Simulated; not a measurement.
**SbH2+ (triplet): the correlation ladder at scale of all distances = 0.889, def2-SVP**

How much of the correlation energy of SbH2+ (triplet) does each wave-function method recover here?

Method: def2-SVP, core rule «outside noble gas», up to 9 orbitals frozen; program: unnamed code, Gaussian basis.

To be run: UHF; CCSD(T) on ROHF; CCSD(T) on UHF; BCCD(T) on ROHF; CISD; CCSDT(Q) on ROHF; CCSDT(Q) on UHF; CASSCF and MRCISD+Q, 4 electrons in 4 orbitals; CASSCF and NEVPT2, 4 electrons in 4 orbitals; CASSCF and MRCISD+Q, 6 electrons in 6 orbitals; CASSCF and NEVPT4(SD), 6 electrons in 6 orbitals; CASSCF and NEVPT2, 6 electrons in 6 orbitals; Full CI.

23 further runs of the same task are left out: 19 that didn't finish, 4 set aside as unsound or not needed.

### Step 1. The system

The geometry derives from a PBE0/def2-TZVP stationary point (not a proven minimum). All distances are scaled together. No spin-orbit coupling is included. Elements past krypton take def2 core potentials.

3 atoms, charge 1, spin multiplicity 3.

Atoms are counted from 1 here; the program's logs count them from 0.

Bond lengths: Sb1–H2 1.503 Å, Sb1–H3 1.503 Å. Angles: H2–Sb1–H3 120.6°.

In the tables R marks a restricted open-shell determinant and U an unrestricted one; 'pair' is the active space of 4 electrons in 4 orbitals; 'valence' is the active space of 6 electrons in 6 orbitals; energies count from the table's Hartree-Fock row.

### Step 2. UHF

File in.yaml:

```yaml
crystal:
  periodic: [false, false, false]
  atoms:
    - {symbol: Sb, position_ang: [0.000000, -0.012124, 0.000000]}
    - {symbol: H, position_ang: [0.000000, 0.732306, -1.305766]}
    - {symbol: H, position_ang: [0.000000, 0.732306, 1.305766]}
basis:
  gaussian: {orbitals: def2-SVP}
total_charge: 1
magnetization: {spin_polarized: true, initial_magnetization: 2}
hamiltonian: {xc: hf}
output: {orbitals: {seedname: orbitals}}
```

Run with:

```bash
dft run in.yaml --threads 1 --pin off --events-out ev --progress --plain --max-ram 2393MiB
```

Log:

```text
Functional definition: HF
  name "HF"
  cite "Fock, Z. Phys. 61, 126 (1930) doi:10.1007/BF01340294"
  parent pbe
  exchange = exact_x
  correlation = 0
436 factors; integrals over basis functions are off by at most 4.4e-4 eV
mean field evaluation 1: about -6531.5820 eV, gradient 6.4e0 eV
mean field evaluation 2: about -6531.5906 eV, gradient 6.4e0 eV
mean field evaluation 4: about -6532.0485 eV, gradient 5.7e-1 eV
mean field evaluation 8: about -6532.0559 eV, gradient 2.2e-3 eV
mean field -6532.05591161 eV, -240.0486271653 hartree, gradient 1.8e-5 eV, S^2 2.005519; 0 other end points of the search recorded, 0 dependent functions left out
reference -6532.05591161 eV, -240.0486271653 hartree; 13, 11 occupied and 23, 25 virtual orbitals, 436 factors
Total energy: -6532.05591161 eV, -240.0486271653 hartree
```

Run time: 1.9 s. Hardware: 1 thread of Intel Xeon at 2.50GHz, shared host.

From the report: ⟨S²⟩ of the determinant 2.006 (pure triplet: 2.00).

### Step 3. CCSD(T) on ROHF

in.yaml: that of step 2 with these lines changed.

```diff
@@ -9,4 +9,4 @@
 total_charge: 1
-magnetization: {spin_polarized: true, initial_magnetization: 2}
-hamiltonian: {xc: hf}
-output: {orbitals: {seedname: orbitals}}
+magnetization: {spin_polarized: false, initial_magnetization: 2}
+correlation: {method: ccsd_t, electrons: outside_noble_gas}
+output: {forces: true}
```

Same command.

Log:

```text
Functional definition: HF
  name "HF"
  cite "Fock, Z. Phys. 61, 126 (1930) doi:10.1007/BF01340294"
  parent pbe
  exchange = exact_x
  correlation = 0
436 factors; integrals over basis functions are off by at most 4.4e-4 eV
mean field evaluation 1: about -6531.5396 eV, gradient 7.4e0 eV
mean field evaluation 2: about -6531.5473 eV, gradient 7.4e0 eV
mean field evaluation 4: about -6531.9839 eV, gradient 4.6e-1 eV
mean field evaluation 8: about -6531.9868 eV, gradient 1.2e-3 eV
mean field evaluation 16: about -6531.9767 eV, gradient 1.2e-1 eV
mean field -6531.98675210 eV, -240.0460856001 hartree, gradient 4.2e-7 eV, S^2 2.000000; 0 other end points of the search recorded, 0 dependent functions left out
9 core orbitals not correlated: weight in the atoms' cores, before any rotation towards them, 0.999 or more for the frozen orbitals, at most 0.001 for the correlated occupied ones
reference -6531.98675210 eV, -240.0460856001 hartree; 4, 2 occupied and 23, 25 virtual orbitals, 436 factors
second order -1.74891630 eV of doubles, -0.03075940 eV of singles
cycle   1  -2.14240812 eV  change   -3.6e-1 eV  update   4.5e-2
cycle   2  -2.28016998 eV  change   -1.4e-1 eV  update   1.8e-2
cycle   3  -2.28642578 eV  change   -6.3e-3 eV  update   5.1e-3
cycle   4  -2.28683399 eV  change   -4.1e-4 eV  update   1.3e-3
cycle   5  -2.28661938 eV  change    2.1e-4 eV  update   3.8e-4
cycle   6  -2.28664031 eV  change   -2.1e-5 eV  update   1.0e-4
cycle   7  -2.28668438 eV  change   -4.4e-5 eV  update   2.1e-5
cycle   8  -2.28667646 eV  change    7.9e-6 eV  update   5.2e-6
cycle   9  -2.28667602 eV  change    4.4e-7 eV  update   1.7e-6
perturbative correction -0.03979550 eV, -0.0014624575 hartree
the calculation of the forces begins
Total energy: -6534.31322362 eV, -240.1315818514 hartree
Atom 0 at     0.000000    -0.012124     0.000000 Å, force     0.000000    -4.097944    -0.000000 eV/Å
Atom 1 at     0.000000     0.732306    -1.305766 Å, force     0.000000     2.048972    -3.739573 eV/Å
Atom 2 at     0.000000     0.732306     1.305766 Å, force     0.000000     2.048972     3.739573 eV/Å
Dipole moment:    -0.000000     0.070805    -0.000000 e Å
```

Wall time 5 s (1 thread of Intel Xeon at 2.50GHz, shared host).

From the report: correlation -2.3265 eV; T1 0.016; largest double amplitude 0.05.

### Step 4. CCSD(T) on UHF

in.yaml: that of step 3 with these lines changed.

```diff
@@ -9,3 +9,3 @@
 total_charge: 1
-magnetization: {spin_polarized: false, initial_magnetization: 2}
+magnetization: {spin_polarized: true, initial_magnetization: 2}
 correlation: {method: ccsd_t, electrons: outside_noble_gas}
```

The command is unchanged.

Log:

```text
Functional definition: HF
  name "HF"
  cite "Fock, Z. Phys. 61, 126 (1930) doi:10.1007/BF01340294"
  parent pbe
  exchange = exact_x
  correlation = 0
436 factors; integrals over basis functions are off by at most 4.4e-4 eV
mean field evaluation 1: about -6531.5820 eV, gradient 6.4e0 eV
mean field evaluation 2: about -6531.5906 eV, gradient 6.4e0 eV
mean field evaluation 4: about -6532.0485 eV, gradient 5.7e-1 eV
mean field evaluation 8: about -6532.0559 eV, gradient 2.2e-3 eV
mean field evaluation 16: about -6532.0446 eV, gradient 2.4e-1 eV
mean field -6532.05591161 eV, -240.0486271653 hartree, gradient 7.3e-7 eV, S^2 2.005519; 0 other end points of the search recorded, 0 dependent functions left out
9 core orbitals not correlated: weight in the atoms' cores, before any rotation towards them, 0.999 or more for the frozen orbitals, at most 0.001 for the correlated occupied ones
reference -6532.05591161 eV, -240.0486271653 hartree; 4, 2 occupied and 23, 25 virtual orbitals, 436 factors
second order -1.73233648 eV of doubles, -0.00000000 eV of singles
cycle   1  -2.09188719 eV  change   -3.6e-1 eV  update   4.5e-2
cycle   2  -2.23177951 eV  change   -1.4e-1 eV  update   1.8e-2
cycle   3  -2.23752777 eV  change   -5.7e-3 eV  update   4.9e-3
cycle   4  -2.23808436 eV  change   -5.6e-4 eV  update   1.3e-3
cycle   5  -2.23792814 eV  change    1.6e-4 eV  update   3.9e-4
cycle   6  -2.23793416 eV  change   -6.0e-6 eV  update   9.9e-5
cycle   7  -2.23797619 eV  change   -4.2e-5 eV  update   2.0e-5
cycle   8  -2.23797003 eV  change    6.2e-6 eV  update   5.1e-6
cycle   9  -2.23796884 eV  change    1.2e-6 eV  update   1.8e-6
perturbative correction -0.03924484 eV, -0.0014422214 hartree
the calculation of the forces begins
Total energy: -6534.33312530 eV, -240.1323132248 hartree
Atom 0 at     0.000000    -0.012124     0.000000 Å, force     0.000000    -4.096115     0.000000 eV/Å
Atom 1 at     0.000000     0.732306    -1.305766 Å, force    -0.000000     2.048058    -3.735565 eV/Å
Atom 2 at     0.000000     0.732306     1.305766 Å, force     0.000000     2.048058     3.735565 eV/Å
Dipole moment:     0.000000     0.069893    -0.000000 e Å
```

Wall time 6.5 s (1 thread of Intel Xeon at 2.50GHz, shared host).

From the report: ⟨S²⟩ of the determinant 2.006 (pure triplet: 2.00); correlation -2.2772 eV; T1 0.012; largest double amplitude 0.05.

### Step 5. BCCD(T) on ROHF

in.yaml: that of step 4 with these lines changed.

```diff
@@ -9,4 +9,3 @@
 total_charge: 1
-magnetization: {spin_polarized: true, initial_magnetization: 2}
-correlation: {method: ccsd_t, electrons: outside_noble_gas}
-output: {forces: true}
+magnetization: {spin_polarized: false, initial_magnetization: 2}
+correlation: {method: bccd_t, electrons: outside_noble_gas}
```

Launched as before.

Log:

```text
Functional definition: HF
  name "HF"
  cite "Fock, Z. Phys. 61, 126 (1930) doi:10.1007/BF01340294"
  parent pbe
  exchange = exact_x
  correlation = 0
436 factors; integrals over basis functions are off by at most 4.4e-4 eV
mean field evaluation 1: about -6531.5396 eV, gradient 7.4e0 eV
mean field evaluation 2: about -6531.5473 eV, gradient 7.4e0 eV
mean field evaluation 4: about -6531.9839 eV, gradient 4.6e-1 eV
mean field evaluation 8: about -6531.9868 eV, gradient 1.2e-3 eV
mean field evaluation 16: about -6531.9767 eV, gradient 1.2e-1 eV
mean field -6531.98675210 eV, -240.0460856001 hartree, gradient 4.2e-7 eV, S^2 2.000000; 0 other end points of the search recorded, 0 dependent functions left out
9 core orbitals not correlated: weight in the atoms' cores, before any rotation towards them, 0.999 or more for the frozen orbitals, at most 0.001 for the correlated occupied ones
reference -6531.98675210 eV, -240.0460856001 hartree; 4, 2 occupied and 23, 25 virtual orbitals, 436 factors
second order -1.74891630 eV of doubles, -0.03075940 eV of singles
cycle   1  -2.14895456 eV  change   -3.7e-1 eV  update   4.5e-2
cycle   2  -2.28260106 eV  change   -1.3e-1 eV  update   1.8e-2
cycle   3  -2.28605833 eV  change   -3.5e-3 eV  update   5.3e-3
cycle   4  -2.28597749 eV  change    8.1e-5 eV  update   1.4e-3
cycle   5  -2.28554618 eV  change    4.3e-4 eV  update   4.0e-4
cycle   6  -2.28556386 eV  change   -1.8e-5 eV  update   1.1e-4
cycle   7  -2.28562087 eV  change   -5.7e-5 eV  update   2.7e-5
cycle   8  -2.28560838 eV  change    1.2e-5 eV  update   7.2e-6
cycle   9  -2.28560870 eV  change   -3.2e-7 eV  update   2.2e-6
perturbative correction -0.04096476 eV, -0.0015054273 hartree
Total energy: -6534.31332557 eV, -240.1315855980 hartree
```

It took 4.4 s on 1 thread of Intel Xeon at 2.50GHz, shared host.

From the report: correlation -2.3266 eV; largest double amplitude 0.05.

### Step 6. CISD

in.yaml: that of step 5 with these lines changed.

```diff
@@ -10,2 +10,2 @@
 magnetization: {spin_polarized: false, initial_magnetization: 2}
-correlation: {method: bccd_t, electrons: outside_noble_gas}
+correlation: {active_space: {ras: {orbitals: [2, 2, 23], electrons: 6, max_holes: 2, max_particles: 2}, fixed_orbitals: true}}
```

Same command.

Log:

```text
Functional definition: HF
  name "HF"
  cite "Fock, Z. Phys. 61, 126 (1930) doi:10.1007/BF01340294"
  parent pbe
  exchange = exact_x
  correlation = 0
436 factors; integrals over basis functions are off by at most 4.4e-4 eV
mean field evaluation 1: about -6531.5396 eV, gradient 7.4e0 eV
mean field evaluation 2: about -6531.5473 eV, gradient 7.4e0 eV
mean field evaluation 4: about -6531.9839 eV, gradient 4.6e-1 eV
mean field evaluation 8: about -6531.9868 eV, gradient 1.2e-3 eV
mean field -6531.98675210 eV, -240.0460856001 hartree, gradient 4.2e-7 eV, S^2 2.000000; 0 other end points of the search recorded, 0 dependent functions left out
reference -6531.98675210 eV, -240.0460856001 hartree; 13, 11 occupied and 23, 25 virtual orbitals, 436 factors
state -6534.23313403 eV, -240.1286386132 hartree
Total energy: -6534.23313403 eV, -240.1286386132 hartree
```

Wall time 3.1 s (1 thread of Intel Xeon at 2.50GHz, shared host).

From the report: 5,476 determinants.

### Step 7. CCSDT(Q) on ROHF

in.yaml: that of step 6 with these lines changed.

```diff
@@ -10,2 +10,2 @@
 magnetization: {spin_polarized: false, initial_magnetization: 2}
-correlation: {active_space: {ras: {orbitals: [2, 2, 23], electrons: 6, max_holes: 2, max_particles: 2}, fixed_orbitals: true}}
+correlation: {method: ccsdt_q, electrons: outside_noble_gas}
```

The command is unchanged.

Log:

```text
Functional definition: HF
  name "HF"
  cite "Fock, Z. Phys. 61, 126 (1930) doi:10.1007/BF01340294"
  parent pbe
  exchange = exact_x
  correlation = 0
770 factors; integrals over basis functions are off by at most 1.9e-7 eV
mean field evaluation 1: about -6531.5394 eV, gradient 7.4e0 eV
mean field evaluation 2: about -6531.5474 eV, gradient 7.4e0 eV
mean field evaluation 4: about -6531.9841 eV, gradient 4.6e-1 eV
mean field evaluation 8: about -6531.9868 eV, gradient 1.2e-3 eV
mean field evaluation 16: about -6531.9838 eV, gradient 4.9e-1 eV
mean field -6531.98681350 eV, -240.0460878564 hartree, gradient 4.0e-7 eV, S^2 2.000000; 0 other end points of the search recorded, 0 dependent functions left out
9 core orbitals not correlated: weight in the atoms' cores, before any rotation towards them, 0.999 or more for the frozen orbitals, at most 0.001 for the correlated occupied ones
reference -6531.98681350 eV, -240.0460878564 hartree; 4, 2 occupied and 23, 25 virtual orbitals, 770 factors
second order -1.74892569 eV of doubles, -0.03075931 eV of singles
cycle   1  -2.14241311 eV  change   -3.6e-1 eV  update   4.8e-2
cycle   2  -2.32480296 eV  change   -1.8e-1 eV  update   2.1e-2
cycle   3  -2.33685910 eV  change   -1.2e-2 eV  update   6.2e-3
cycle   4  -2.33920117 eV  change   -2.3e-3 eV  update   2.2e-3
cycle   5  -2.33828140 eV  change    9.2e-4 eV  update   7.4e-4
cycle   6  -2.33827964 eV  change    1.8e-6 eV  update   2.1e-4
cycle   7  -2.33842938 eV  change   -1.5e-4 eV  update   6.2e-5
cycle   8  -2.33842621 eV  change    3.2e-6 eV  update   1.6e-5
cycle   9  -2.33841575 eV  change    1.0e-5 eV  update   5.4e-6
cycle  10  -2.33841679 eV  change   -1.0e-6 eV  update   1.9e-6
cycle  11  -2.33841688 eV  change   -9.1e-8 eV  update   6.1e-7
perturbative correction -0.00052512 eV, -0.0000192979 hartree
Total energy: -6534.32575550 eV, -240.1320423897 hartree
```

Wall time 12 s (1 thread of Intel Xeon at 2.50GHz, shared host).

From the report: correlation -2.3389 eV; T1 0.016; largest double amplitude 0.05.

### Step 8. CCSDT(Q) on UHF

in.yaml: that of step 7 with these lines changed.

```diff
@@ -9,3 +9,3 @@
 total_charge: 1
-magnetization: {spin_polarized: false, initial_magnetization: 2}
+magnetization: {spin_polarized: true, initial_magnetization: 2}
 correlation: {method: ccsdt_q, electrons: outside_noble_gas}
```

The command is unchanged.

Log:

```text
Functional definition: HF
  name "HF"
  cite "Fock, Z. Phys. 61, 126 (1930) doi:10.1007/BF01340294"
  parent pbe
  exchange = exact_x
  correlation = 0
770 factors; integrals over basis functions are off by at most 1.9e-7 eV
mean field evaluation 1: about -6531.5817 eV, gradient 6.4e0 eV
mean field evaluation 2: about -6531.5906 eV, gradient 6.4e0 eV
mean field evaluation 4: about -6532.0487 eV, gradient 5.7e-1 eV
mean field evaluation 8: about -6532.0560 eV, gradient 2.2e-3 eV
mean field evaluation 16: about -6532.0437 eV, gradient 2.4e-1 eV
mean field -6532.05597302 eV, -240.0486294218 hartree, gradient 6.8e-7 eV, S^2 2.005519; 0 other end points of the search recorded, 0 dependent functions left out
9 core orbitals not correlated: weight in the atoms' cores, before any rotation towards them, 0.999 or more for the frozen orbitals, at most 0.001 for the correlated occupied ones
reference -6532.05597302 eV, -240.0486294218 hartree; 4, 2 occupied and 23, 25 virtual orbitals, 770 factors
second order -1.73234587 eV of doubles, -0.00000000 eV of singles
cycle   1  -2.09189227 eV  change   -3.6e-1 eV  update   4.8e-2
cycle   2  -2.27518391 eV  change   -1.8e-1 eV  update   2.1e-2
cycle   3  -2.28714058 eV  change   -1.2e-2 eV  update   6.1e-3
cycle   4  -2.28977148 eV  change   -2.6e-3 eV  update   2.3e-3
cycle   5  -2.28898557 eV  change    7.9e-4 eV  update   7.5e-4
cycle   6  -2.28896761 eV  change    1.8e-5 eV  update   2.1e-4
cycle   7  -2.28909924 eV  change   -1.3e-4 eV  update   6.3e-5
cycle   8  -2.28909911 eV  change    1.3e-7 eV  update   1.8e-5
cycle   9  -2.28908732 eV  change    1.2e-5 eV  update   6.1e-6
cycle  10  -2.28908893 eV  change   -1.6e-6 eV  update   2.0e-6
cycle  11  -2.28908907 eV  change   -1.4e-7 eV  update   6.4e-7
perturbative correction -0.00052562 eV, -0.0000193163 hartree
Total energy: -6534.34558771 eV, -240.1327712099 hartree
```

It took 11 s on 1 thread of Intel Xeon at 2.50GHz, shared host.

From the report: ⟨S²⟩ of the determinant 2.006 (pure triplet: 2.00); correlation -2.2896 eV; T1 0.012; largest double amplitude 0.05.

### Step 9. CASSCF and MRCISD+Q, 4 electrons in 4 orbitals

in.yaml: that of step 8 with these lines changed.

```diff
@@ -9,3 +9,3 @@
 total_charge: 1
-magnetization: {spin_polarized: true, initial_magnetization: 2}
-correlation: {method: ccsdt_q, electrons: outside_noble_gas}
+magnetization: {spin_polarized: false, initial_magnetization: 2}
+correlation: {method: fic_mrcisd_q, electrons: outside_noble_gas, active_space: {window: {electrons: 4, orbitals: 4}}}
```

Same command.

Log:

```text
Functional definition: HF
  name "HF"
  cite "Fock, Z. Phys. 61, 126 (1930) doi:10.1007/BF01340294"
  parent pbe
  exchange = exact_x
  correlation = 0
436 factors; integrals over basis functions are off by at most 4.4e-4 eV
mean field evaluation 1: about -6531.5396 eV, gradient 7.4e0 eV
mean field evaluation 2: about -6531.5473 eV, gradient 7.4e0 eV
mean field evaluation 4: about -6531.9839 eV, gradient 4.6e-1 eV
mean field evaluation 8: about -6531.9868 eV, gradient 1.2e-3 eV
mean field -6531.98675210 eV, -240.0460856001 hartree, gradient 4.2e-7 eV, S^2 2.000000; 0 other end points of the search recorded, 0 dependent functions left out
reference -6531.98675210 eV, -240.0460856001 hartree; 13, 11 occupied and 23, 25 virtual orbitals, 436 factors
state -6532.38993755 eV, -240.0609023920 hartree
contracted CI cycle   1: correlation 0.00000000 eV, 0.0000000000 hartree, residual 1.01e1 eV
contracted CI cycle   2: correlation -1.78664005 eV, -0.0656578107 hartree, residual 1.89e0 eV
contracted CI cycle   3: correlation -1.86276840 eV, -0.0684554761 hartree, residual 5.37e-1 eV
contracted CI cycle   4: correlation -1.86844362 eV, -0.0686640367 hartree, residual 1.56e-1 eV
contracted CI cycle   5: correlation -1.86895746 eV, -0.0686829197 hartree, residual 4.90e-2 eV
contracted CI cycle   6: correlation -1.86900857 eV, -0.0686847981 hartree, residual 1.59e-2 eV
contracted CI cycle   7: correlation -1.86901393 eV, -0.0686849952 hartree, residual 5.66e-3 eV
contracted CI cycle   8: correlation -1.86901463 eV, -0.0686850207 hartree, residual 2.15e-3 eV
contracted CI cycle   9: correlation -1.86901472 eV, -0.0686850243 hartree, residual 6.79e-4 eV
state -6532.38993755 eV, -240.0609023920 hartree; corrected -6534.34115863 eV, -240.1326084440 hartree
Total energy: -6534.34115863 eV, -240.1326084440 hartree
```

It took 5.5 s on 1 thread of Intel Xeon at 2.50GHz, shared host.

From the report: 18 determinants; active occupations 1.98, 1.00, 1.00, 0.02.

### Step 10. CASSCF and NEVPT2, 4 electrons in 4 orbitals

in.yaml: that of step 9 with these lines changed.

```diff
@@ -10,2 +10,2 @@
 magnetization: {spin_polarized: false, initial_magnetization: 2}
-correlation: {method: fic_mrcisd_q, electrons: outside_noble_gas, active_space: {window: {electrons: 4, orbitals: 4}}}
+correlation: {method: sc_nevpt2, electrons: outside_noble_gas, active_space: {window: {electrons: 4, orbitals: 4}}}
```

Same command.

Log:

```text
Functional definition: HF
  name "HF"
  cite "Fock, Z. Phys. 61, 126 (1930) doi:10.1007/BF01340294"
  parent pbe
  exchange = exact_x
  correlation = 0
436 factors; integrals over basis functions are off by at most 4.4e-4 eV
mean field evaluation 1: about -6531.5396 eV, gradient 7.4e0 eV
mean field evaluation 2: about -6531.5473 eV, gradient 7.4e0 eV
mean field evaluation 4: about -6531.9839 eV, gradient 4.6e-1 eV
mean field evaluation 8: about -6531.9868 eV, gradient 1.2e-3 eV
mean field -6531.98675210 eV, -240.0460856001 hartree, gradient 4.2e-7 eV, S^2 2.000000; 0 other end points of the search recorded, 0 dependent functions left out
reference -6531.98675210 eV, -240.0460856001 hartree; 13, 11 occupied and 23, 25 virtual orbitals, 436 factors
state -6532.38993755 eV, -240.0609023920 hartree
state -6532.38993755 eV, -240.0609023920 hartree; corrected -6533.79851802 eV, -240.1126667695 hartree
Total energy: -6533.79851802 eV, -240.1126667695 hartree
```

It took 4.1 s on 1 thread of Intel Xeon at 2.50GHz, shared host.

From the report: 18 determinants; active occupations 1.98, 1.00, 1.00, 0.02.

[end of part 1 of 2]
